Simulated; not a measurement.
# GeH4SSi: a spread of methods and bases

Aim: run GeH4SSi under a spread of inputs, and see what each costs and gives.

The runs use an electronic-structure code, Gaussian basis; the settings change from run to run.

## (1) The molecule

The structure was relaxed beforehand with PBE0-D4 in a triple-zeta def2 set.

SMILES `[SiH2]1[S][GeH2]1`, 7 atoms, charge 0, spin multiplicity 1.

Atoms are counted from 1 here; the program's logs count them from 0.

Bond lengths: Si1–S2 2.129 Å, Si1–Ge3 2.295 Å, Si1–H4 1.482 Å, Si1–H5 1.482 Å, S2–Ge3 2.279 Å, Ge3–H6 1.531 Å, Ge3–H7 1.531 Å. Angles: S2–Si1–Ge3 61.9°, S2–Si1–H4 116.8°, S2–Si1–H5 116.8°, Ge3–Si1–H4 120.5°, Ge3–Si1–H5 120.5°, H4–Si1–H5 111.7°, Si1–S2–Ge3 62.6°, Si1–Ge3–S2 55.5°, Si1–Ge3–H6 123.1°, Si1–Ge3–H7 123.1°, S2–Ge3–H6 111.7°, S2–Ge3–H7 111.7°, H6–Ge3–H7 113.1°.

## (2) r2SCAN/x2c-TZVPPall

Options: density fitting with cc-pVTZ-jkfit, D4 dispersion, high accuracy, the search for lower states set to light.

File in.yaml:

```yaml
crystal:
  periodic: [false, false, false]
  atoms:
    - {symbol: Si, position_ang: [-0.978815, -0.261231, -0.557605]}
    - {symbol: S, position_ang: [-0.207163, 1.704049, -0.281767]}
    - {symbol: Ge, position_ang: [1.004170, -0.026319, 0.572740]}
    - {symbol: H, position_ang: [-0.997132, -0.782972, -1.944380]}
    - {symbol: H, position_ang: [-2.224901, -0.597802, 0.170173]}
    - {symbol: H, position_ang: [1.093167, 0.044768, 2.099647]}
    - {symbol: H, position_ang: [2.371977, -0.148393, -0.104509]}
basis:
  gaussian: {orbitals: x2c-TZVPPall, fitting: {mean_field: cc-pVTZ-jkfit}}
hamiltonian: {xc: {name: r2SCAN}, dispersion: d4}
accuracy: high
scf: {lower_state_search: light}
output: {forces: true}
```

The run is started by

```console
dft run in.yaml --threads 2 --pin off --events-out ev --progress --plain --max-ram 4352MiB
```

Standard output:

```text
Functional definition: r2SCAN
  name "r2SCAN"
  cite "Furness, Kaplan, Ning, Perdew & Sun, J. Phys. Chem. Lett. 11, 8208 (2020) doi:10.1021/acs.jpclett.0c02405"
  cite "Furness, Kaplan, Ning, Perdew & Sun, J. Phys. Chem. Lett. 11, 9248 (2020) doi:10.1021/acs.jpclett.0c03077"
  parent r2scan
  parameter k0 = 0.174
  parameter k1 = 0.065
  parameter a1 = 4.9479
  exchange = r2scan_x(k0 = k0, k1 = k1, a1 = a1)
  correlation = r2scan_c
569 factors; integrals over basis functions are off by at most 1.3e0 eV
mean field evaluation 1: about -75933.8989 eV, gradient 2.6e1 eV
mean field evaluation 2: about -75933.4581 eV, gradient 3.2e1 eV
mean field evaluation 4: about -75935.1783 eV, gradient 3.0e0 eV
mean field evaluation 8: about -75935.2057 eV, gradient 6.7e-2 eV
mean field evaluation 16: about -75935.2057 eV, gradient 1.2e-5 eV
mean field -75935.20572649 eV, -2790.5673397175 hartree, gradient 2.3e-8 eV, S^2 0.000000; 0 other end points of the search recorded, 0 dependent functions left out
the calculation of the forces begins
reference -75935.20572733 eV, -2790.5673397483 hartree; 33, 33 occupied and 155, 155 virtual orbitals, 569 factors
Total energy: -75935.24443572 eV, -2790.5687622556 hartree
Relativity: scalar
Atom 0 at    -0.978815    -0.261231    -0.557605 Å, force     0.058547    -0.007629     0.034410 eV/Å
Atom 1 at    -0.207163     1.704049    -0.281767 Å, force     0.000552     0.101183    -0.008565 eV/Å
Atom 2 at     1.004170    -0.026319     0.572740 Å, force     0.045871    -0.154043     0.039869 eV/Å
Atom 3 at    -0.997132    -0.782972    -1.944380 Å, force    -0.001401    -0.003958     0.028391 eV/Å
Atom 4 at    -2.224901    -0.597802     0.170173 Å, force     0.023608    -0.007710    -0.014237 eV/Å
Atom 5 at     1.093167     0.044768     2.099647 Å, force     0.000744     0.026302    -0.150993 eV/Å
Atom 6 at     2.371977    -0.148393    -0.104509 Å, force    -0.127920     0.045855     0.071125 eV/Å
Dipole moment:     0.046635    -0.346123     0.057425 e Å
```

Run time: 16 s. Hardware: 2 threads of Arm Neoverse V1, shared host.

Largest force 0.166 eV/Å, dipole 1.70 D.

## (3) wB97M-V/cc-pVDZ

This run has multiplicity 3, a grid of angular degree 47, the search for lower states set to full.

in.yaml, as its differences from that of step 2:

```diff
@@ -11,6 +11,6 @@
 basis:
-  gaussian: {orbitals: x2c-TZVPPall, fitting: {mean_field: cc-pVTZ-jkfit}}
-hamiltonian: {xc: {name: r2SCAN}, dispersion: d4}
-accuracy: high
-scf: {lower_state_search: light}
+  gaussian: {orbitals: cc-pVDZ, final_grid: {core_spheres: 20, valence_spheres: 16, degree: 47}}
+magnetization: {spin_polarized: true, initial_magnetization: 2}
+hamiltonian: {xc: {name: wB97M-V}}
+scf: {lower_state_search: full}
 output: {forces: true}
```

The command is unchanged.

Standard output:

```text
Functional definition: wB97M-V
  name "wB97M-V"
  cite "Mardirossian & Head-Gordon, J. Chem. Phys. 144, 214110 (2016) doi:10.1063/1.4952647"
  cite "Becke, J. Chem. Phys. 107, 8554 (1997) doi:10.1063/1.475007"
  cite "Vydrov & Van Voorhis, J. Chem. Phys. 133, 244103 (2010) doi:10.1063/1.3521275"
  # Of w^i u^j: cxij and so on, Table III.
  parameter omega = 0.3/bohr
  parameter cx = 0.15
  parameter cx01 = 1.007
  parameter cx10 = 0.259
  parameter css00 = 0.443
  parameter css04 = -1.437
  parameter css10 = -4.535
  parameter css20 = -3.390
  parameter css43 = 4.278
  parameter cos00 = 1.000
  parameter cos10 = 1.358
  parameter cos20 = 2.924
  parameter cos21 = -8.812
  parameter cos60 = -1.390
  parameter cos61 = 9.142
  parameter b = 6.0
  parameter c = 0.01
  gx(w, u) = 1 - cx + cx01*u + cx10*w
  gss(w, u) = css00 + css04*u^4 + css10*w + css20*w^2 + css43*w^4*u^3
  gos(w, u) = cos00 + cos10*w + (cos20 + cos21*u)*w^2 + (cos60 + cos61*u)*w^6
  exchange = spin_sum(e_x_unif_sr(omega)*gx(b97_w, b97_u_x)) + cx*exact_x_sr(omega) + exact_x_lr(omega)
  correlation = spin_sum(e_c_pw_mod_same_spin*gss(b97_w, b97_u_same))
      + integral(e_c_pw_mod_opposite_spin*gos(b97_w_opposite, b97_u_opposite)) + vv10(b, c)
874 factors; integrals over basis functions are off by at most 1.0e-3 eV
273 factors; integrals over basis functions are off by at most 6.7e-6 eV
mean field evaluation 1: about -75285.0882 eV, gradient 1.2e1 eV
mean field evaluation 2: about -75285.1215 eV, gradient 1.2e1 eV
mean field evaluation 4: about -75286.1653 eV, gradient 1.1e0 eV
mean field evaluation 8: about -75286.1960 eV, gradient 1.9e-1 eV
mean field evaluation 16: about -75286.5399 eV, gradient 1.0e0 eV
mean field evaluation 32: about -75286.4747 eV, gradient 6.6e-1 eV
mean field evaluation 64: about -75286.5628 eV, gradient 3.8e-1 eV
mean field evaluation 96: about -75253.2204 eV, gradient 6.7e1 eV
mean field evaluation 128: about -75286.6236 eV, gradient 3.6e-5 eV
mean field evaluation 160: about -75286.6236 eV, gradient 5.2e-3 eV
mean field evaluation 192: about -75286.6221 eV, gradient 7.1e-2 eV
mean field evaluation 224: about -75286.6186 eV, gradient 1.1e-1 eV
mean field evaluation 256: about -75286.3617 eV, gradient 1.8e0 eV
mean field evaluation 288: about -75209.8658 eV, gradient 1.5e2 eV
mean field evaluation 320: about -75286.6236 eV, gradient 2.1e-5 eV
mean field evaluation 352: about -75286.6236 eV, gradient 1.2e-4 eV
mean field -75286.62358180 eV, -2766.7323855247 hartree, gradient 1.6e-5 eV, S^2 2.004346; 14 other end points of the search recorded, 0 dependent functions left out
the calculation of the forces begins
reference -75286.62362358 eV, -2766.7323870603 hartree; 34, 32 occupied and 49, 51 virtual orbitals, 874 factors
Total energy: -75286.62362358 eV, -2766.7323870603 hartree
Atom 0 at    -0.978815    -0.261231    -0.557605 Å, force    -4.539712    -0.484543    -2.592750 eV/Å
Atom 1 at    -0.207163     1.704049    -0.281767 Å, force    -0.097025    -0.226899    -0.035923 eV/Å
Atom 2 at     1.004170    -0.026319     0.572740 Å, force     4.678042    -0.882424     2.792025 eV/Å
Atom 3 at    -0.997132    -0.782972    -1.944380 Å, force    -0.061767     0.174996    -0.300705 eV/Å
Atom 4 at    -2.224901    -0.597802     0.170173 Å, force    -0.277582     0.207774     0.070256 eV/Å
Atom 5 at     1.093167     0.044768     2.099647 Å, force    -0.016234     0.630822     0.318794 eV/Å
Atom 6 at     2.371977    -0.148393    -0.104509 Å, force     0.314279     0.580274    -0.251697 eV/Å
Dipole moment:    -0.048614    -0.138136    -0.016140 e Å
```

It took 2 min on 2 threads of Arm Neoverse V1, shared host; peak memory 0.46 GiB.

Largest force 5.519 eV/Å, dipole 0.71 D, ⟨S²⟩ 2.004.

## (4) B3LYP5/aug-pcseg-2

This run has charge +1, multiplicity 2, atoms shaken by 0.03 Å.

File in.yaml:

```yaml
crystal:
  periodic: [false, false, false]
  atoms:
    - {symbol: Si, position_ang: [-0.999776, -0.278219, -0.530309]}
    - {symbol: S, position_ang: [-0.185198, 1.682438, -0.220572]}
    - {symbol: Ge, position_ang: [0.996963, -0.041802, 0.541892]}
    - {symbol: H, position_ang: [-1.044055, -0.817720, -1.937445]}
    - {symbol: H, position_ang: [-2.224062, -0.678557, 0.163310]}
    - {symbol: H, position_ang: [1.074745, 0.072506, 2.134340]}
    - {symbol: H, position_ang: [2.354595, -0.161527, -0.074729]}
basis:
  gaussian: {orbitals: aug-pcseg-2}
total_charge: 1
magnetization: {spin_polarized: true, initial_magnetization: 1}
hamiltonian: {xc: {name: B3LYP5}}
output: {forces: true}
```

Same command.

Standard output:

```text
Functional definition: B3LYP5
  name "B3LYP5"
  cite "Stephens, Devlin, Chabalowski & Frisch, J. Phys. Chem. 98, 11623 (1994) doi:10.1021/j100096a001"
  cite "Becke, Phys. Rev. A 38, 3098 (1988) doi:10.1103/PhysRevA.38.3098"
  cite "Lee, Yang & Parr, Phys. Rev. B 37, 785 (1988) doi:10.1103/PhysRevB.37.785"
  cite "Vosko, Wilk & Nusair, Can. J. Phys. 58, 1200 (1980) doi:10.1139/p80-159"
  parameter a0 = 0.2
  parameter ax = 0.72
  parameter ac = 0.81
  exchange = (1 - a0 - ax)*slater_x + ax*b88_x + a0*exact_x
  correlation = (1 - ac)*vwn5_c + ac*lyp_c
1384 factors; their error is unknown
mean field evaluation 1: about -75282.1412 eV, gradient 2.3e1 eV
mean field evaluation 2: about -75277.5827 eV, gradient 3.5e1 eV
mean field evaluation 4: about -75284.9270 eV, gradient 3.1e0 eV
mean field evaluation 8: about -75284.9946 eV, gradient 2.0e-1 eV
mean field evaluation 16: about -75285.2687 eV, gradient 9.8e-3 eV
mean field evaluation 32: about -75285.2982 eV, gradient 4.5e-6 eV
mean field evaluation 64: about -75285.2911 eV, gradient 1.4e0 eV
mean field -75285.30921182 eV, -2766.6840833191 hartree, gradient 3.0e-6 eV, S^2 0.755895; 6 other end points of the search recorded, 0 dependent functions left out
the calculation of the forces begins
reference -75285.30949733 eV, -2766.6840938113 hartree; 33, 32 occupied and 218, 219 virtual orbitals, 1384 factors
Total energy: -75285.30949733 eV, -2766.6840938113 hartree
Atom 0 at    -0.999776    -0.278219    -0.530309 Å, force    -1.737843    -0.754963    -1.738792 eV/Å
Atom 1 at    -0.185198     1.682438    -0.220572 Å, force    -0.877385     0.904255    -0.098983 eV/Å
Atom 2 at     0.996963    -0.041802     0.541892 Å, force     1.922977    -0.278053     2.734174 eV/Å
Atom 3 at    -1.044055    -0.817720    -1.937445 Å, force     0.522581     0.231963     0.459376 eV/Å
Atom 4 at    -2.224062    -0.678557     0.163310 Å, force    -0.130588     0.284728     0.257576 eV/Å
Atom 5 at     1.074745     0.072506     2.134340 Å, force    -0.063092    -0.002913    -1.039353 eV/Å
Atom 6 at     2.354595    -0.161527    -0.074729 Å, force     0.363351    -0.385018    -0.573997 eV/Å
Dipole moment:    -0.175779    -0.236825    -0.171382 e Å
```

It took 1.7 min on 2 threads of Arm Neoverse V1, shared host; peak memory 1.4 GiB.

Largest force 3.354 eV/Å, ⟨S²⟩ 0.756.

## (5) B97M-V/cc-pVTZ

Set apart from the defaults: multiplicity 3.

File in.yaml:

```yaml
crystal:
  periodic: [false, false, false]
  atoms:
    - {symbol: Si, position_ang: [-0.978815, -0.261231, -0.557605]}
    - {symbol: S, position_ang: [-0.207163, 1.704049, -0.281767]}
    - {symbol: Ge, position_ang: [1.004170, -0.026319, 0.572740]}
    - {symbol: H, position_ang: [-0.997132, -0.782972, -1.944380]}
    - {symbol: H, position_ang: [-2.224901, -0.597802, 0.170173]}
    - {symbol: H, position_ang: [1.093167, 0.044768, 2.099647]}
    - {symbol: H, position_ang: [2.371977, -0.148393, -0.104509]}
basis:
  gaussian: {orbitals: cc-pVTZ}
magnetization: {spin_polarized: true, initial_magnetization: 2}
hamiltonian: {xc: {name: B97M-V}}
output: {forces: true}
```

The command is unchanged.

Standard output:

```text
Functional definition: B97M-V
  name "B97M-V"
  cite "Mardirossian & Head-Gordon, J. Chem. Phys. 142, 074111 (2015) doi:10.1063/1.4907719"
  cite "Becke, J. Chem. Phys. 107, 8554 (1997) doi:10.1063/1.475007"
  cite "Vydrov & Van Voorhis, J. Chem. Phys. 133, 244103 (2010) doi:10.1063/1.3521275"
  # Of w^i u^j: cxij and so on, Table III.
  parameter cx00 = 1.000
  parameter cx01 = 1.308
  parameter cx02 = 1.901
  parameter cx10 = 0.416
  parameter cx11 = 3.070
  parameter css00 = 1.000
  parameter css02 = -1.855
  parameter css10 = -5.668
  parameter css32 = -20.497
  parameter css42 = -20.364
  parameter cos00 = 1.000
  parameter cos01 = 1.573
  parameter cos03 = -6.298
  parameter cos10 = 2.535
  parameter cos32 = -6.427
  parameter b = 6.0
  parameter c = 0.01
  gx(w, u) = cx00 + cx01*u + cx02*u^2 + (cx10 + cx11*u)*w
  gss(w, u) = css00 + css02*u^2 + css10*w + (css32*w^3 + css42*w^4)*u^2
  gos(w, u) = cos00 + cos01*u + cos03*u^3 + cos10*w + cos32*w^3*u^2
  exchange = spin_sum(e_x_unif_s*gx(b97_w, b97_u_x))
  correlation = spin_sum(e_c_pw_mod_same_spin*gss(b97_w, b97_u_same))
      + integral(e_c_pw_mod_opposite_spin*gos(b97_w_opposite, b97_u_opposite)) + vv10(b, c)
1140 factors; their error is unknown
mean field evaluation 1: about -75277.4910 eV, gradient 1.5e1 eV
mean field evaluation 2: about -75276.8474 eV, gradient 1.8e1 eV
mean field evaluation 4: about -75279.0613 eV, gradient 2.6e0 eV
mean field evaluation 8: about -75279.1200 eV, gradient 6.0e-2 eV
mean field evaluation 16: about -75279.0858 eV, gradient 4.9e-4 eV
mean field evaluation 32: about -75277.0807 eV, gradient 5.2e0 eV
mean field evaluation 64: about -75278.3268 eV, gradient 1.6e-1 eV
mean field -75279.08584597 eV, -2766.4553788422 hartree, gradient 1.2e-5 eV, S^2 2.006779; 6 other end points of the search recorded, 0 dependent functions left out
the calculation of the forces begins
reference -75279.08590923 eV, -2766.4553811672 hartree; 34, 32 occupied and 133, 135 virtual orbitals, 1140 factors
Total energy: -75279.08590923 eV, -2766.4553811672 hartree
Atom 0 at    -0.978815    -0.261231    -0.557605 Å, force    -4.237404    -0.137913    -2.447652 eV/Å
Atom 1 at    -0.207163     1.704049    -0.281767 Å, force     0.015026    -0.879931     0.086300 eV/Å
Atom 2 at     1.004170    -0.026319     0.572740 Å, force     4.014925    -0.480439     2.371979 eV/Å
Atom 3 at    -0.997132    -0.782972    -1.944380 Å, force    -0.026057     0.187875    -0.156318 eV/Å
Atom 4 at    -2.224901    -0.597802     0.170173 Å, force    -0.134104     0.204447     0.029043 eV/Å
Atom 5 at     1.093167     0.044768     2.099647 Å, force    -0.006367     0.582007     0.386502 eV/Å
Atom 6 at     2.371977    -0.148393    -0.104509 Å, force     0.373982     0.523955    -0.269855 eV/Å
Dipole moment:    -0.009441    -0.068216     0.000480 e Å
```

It took 56 s on 2 threads of Arm Neoverse V1, shared host; peak memory 0.6 GiB.

Largest force 4.895 eV/Å, dipole 0.33 D, ⟨S²⟩ 2.007.

## (6) wB97X/aug-pcseg-2

This run has charge +1, multiplicity 2, restricted open-shell orbitals, relativity set to none.

in.yaml, as its differences from that of step 5:

```diff
@@ -11,5 +11,5 @@
 basis:
-  gaussian: {orbitals: cc-pVTZ}
-magnetization: {spin_polarized: true, initial_magnetization: 2}
-hamiltonian: {xc: {name: B97M-V}}
-output: {forces: true}
+  gaussian: {orbitals: aug-pcseg-2}
+total_charge: 1
+magnetization: {spin_polarized: false, initial_magnetization: 1}
+hamiltonian: {xc: {name: wB97X}, pseudopotentials: {relativity: none}}
```

Same command.

Standard output:

```text
Functional definition: wB97X
  name "wB97X"
  cite "Chai & Head-Gordon, J. Chem. Phys. 128, 084106 (2008) doi:10.1063/1.2834918"
  cite "Becke, J. Chem. Phys. 107, 8554 (1997) doi:10.1063/1.475007"
  parameter omega = 0.3/bohr
  parameter cx = 0.157706
  parameter cx1 = 0.726479
  parameter cx2 = 1.04760
  parameter cx3 = -5.70635
  parameter cx4 = 13.2794
  parameter css1 = -4.33879
  parameter css2 = 18.2308
  parameter css3 = -31.7430
  parameter css4 = 17.2901
  parameter cos1 = 2.37031
  parameter cos2 = -11.3995
  parameter cos3 = 6.58405
  parameter cos4 = -3.78132
  # The coefficients of nought are those of the uniform gas.
  exchange = spin_sum(e_x_unif_sr(omega)*poly(b97_u_x, 1 - cx, cx1, cx2, cx3, cx4)) + cx*exact_x_sr(omega)
      + exact_x_lr(omega)
  correlation = spin_sum(e_c_pw_same_spin*poly(b97_u_same, 1, css1, css2, css3, css4))
      + integral(e_c_pw_opposite_spin*poly(b97_u_opposite, 1, cos1, cos2, cos3, cos4))
1371 factors; their error is unknown
479 factors; integrals over basis functions are off by at most 3.0e-5 eV
mean field evaluation 1: about -75288.5092 eV, gradient 2.6e1 eV
mean field evaluation 2: about -75288.7821 eV, gradient 2.5e1 eV
mean field evaluation 4: about -75290.5551 eV, gradient 1.3e0 eV
mean field evaluation 8: about -75290.7671 eV, gradient 2.3e-1 eV
mean field evaluation 16: about -75290.7672 eV, gradient 4.4e-4 eV
mean field evaluation 32: about -75290.7672 eV, gradient 5.1e-5 eV
mean field -75290.76720055 eV, -2766.8846607052 hartree, gradient 5.0e-6 eV, S^2 0.750000; 2 other end points of the search recorded, 0 dependent functions left out
reference -75290.76715300 eV, -2766.8846589579 hartree; 33, 32 occupied and 218, 219 virtual orbitals, 1371 factors
Total energy: -75290.76715300 eV, -2766.8846589579 hartree
```

Run time: 1.9 min. Hardware: 2 threads of Arm Neoverse V1, shared host; peak memory 1.7 GiB.

## (7) RPA/def2-TZVPD

Set apart from the defaults: a grid of angular degree 23, high accuracy.

in.yaml, as its differences from that of step 6:

```diff
@@ -11,5 +11,5 @@
 basis:
-  gaussian: {orbitals: aug-pcseg-2}
-total_charge: 1
-magnetization: {spin_polarized: false, initial_magnetization: 1}
-hamiltonian: {xc: {name: wB97X}, pseudopotentials: {relativity: none}}
+  gaussian: {orbitals: def2-TZVPD, final_grid: {core_spheres: 8, valence_spheres: 7, degree: 23}}
+hamiltonian: {xc: {name: HF}}
+correlation: {method: rpa}
+accuracy: high
```

Launched as before.

Standard output:

```text
Functional definition: HF
  name "HF"
  cite "Fock, Z. Phys. 61, 126 (1930) doi:10.1007/BF01340294"
  parent pbe
  exchange = exact_x
  correlation = 0
2919 factors; integrals over basis functions are off by at most 4.8e-9 eV
mean field evaluation 1: about -75216.1303 eV, gradient 1.8e1 eV
mean field evaluation 2: about -75216.2946 eV, gradient 1.8e1 eV
mean field evaluation 4: about -75217.7174 eV, gradient 3.0e0 eV
mean field evaluation 8: about -75217.7531 eV, gradient 2.0e-1 eV
mean field evaluation 16: about -75217.7534 eV, gradient 1.9e-8 eV
mean field -75217.75344150 eV, -2764.2014545508 hartree, gradient 2.1e-8 eV, S^2 0.000000; 0 other end points of the search recorded, 0 dependent functions left out
19 core orbitals not correlated: weight in the atoms' cores, before any rotation towards them, 1.000 or more for the frozen orbitals, at most 0.000 for the correlated occupied ones
reference -75217.75344150 eV, -2764.2014545508 hartree; 14, 14 occupied and 146, 146 virtual orbitals, 2919 factors
Total energy: -75234.91433057 eV, -2764.8321055918 hartree
```

It took 20 s on 2 threads of Arm Neoverse V1, shared host; peak memory 0.91 GiB.

## (8) LC-wPBE/def2-mTZVP

Set apart from the defaults: high accuracy.

in.yaml, as its differences from that of step 7:

```diff
@@ -11,5 +11,4 @@
 basis:
-  gaussian: {orbitals: def2-TZVPD, final_grid: {core_spheres: 8, valence_spheres: 7, degree: 23}}
-hamiltonian: {xc: {name: HF}}
-correlation: {method: rpa}
+  gaussian: {orbitals: def2-mTZVP}
+hamiltonian: {xc: {name: LC-wPBE}}
 accuracy: high
```

Same command.

Standard output:

```text
Functional definition: LC-wPBE
  name "LC-wPBE"
  cite "Vydrov & Scuseria, J. Chem. Phys. 125, 234109 (2006) doi:10.1063/1.2409292"
  cite "Heyd & Scuseria, J. Chem. Phys. 120, 7274 (2004) doi:10.1063/1.1668634"
  cite "Ernzerhof & Perdew, J. Chem. Phys. 109, 3313 (1998) doi:10.1063/1.476928"
  cite "Perdew, Burke & Ernzerhof, Phys. Rev. Lett. 77, 3865 (1996) doi:10.1103/PhysRevLett.77.3865"
  parent pbe
  parameter omega = 0.4/bohr
  exchange = pbe_x_sr(omega) + exact_x_lr(omega)
  correlation = pbe_c
1767 factors; integrals over basis functions are off by at most 4.6e-9 eV
522 factors; integrals over basis functions are off by at most 2.4e-9 eV
mean field evaluation 1: about -75282.4587 eV, gradient 2.5e1 eV
mean field evaluation 2: about -75282.9817 eV, gradient 2.5e1 eV
mean field evaluation 4: about -75283.7137 eV, gradient 1.2e0 eV
mean field evaluation 8: about -75283.7193 eV, gradient 1.4e-2 eV
mean field evaluation 16: about -75283.7193 eV, gradient 8.7e-6 eV
mean field -75283.71932603 eV, -2766.6256560937 hartree, gradient 2.3e-8 eV, S^2 0.000000; 0 other end points of the search recorded, 0 dependent functions left out
reference -75283.71932603 eV, -2766.6256560937 hartree; 33, 33 occupied and 59, 59 virtual orbitals, 1767 factors
Total energy: -75283.71932603 eV, -2766.6256560937 hartree
```

Wall time 4.7 s (2 threads of Arm Neoverse V1, shared host).

[end of part 1 of 2]
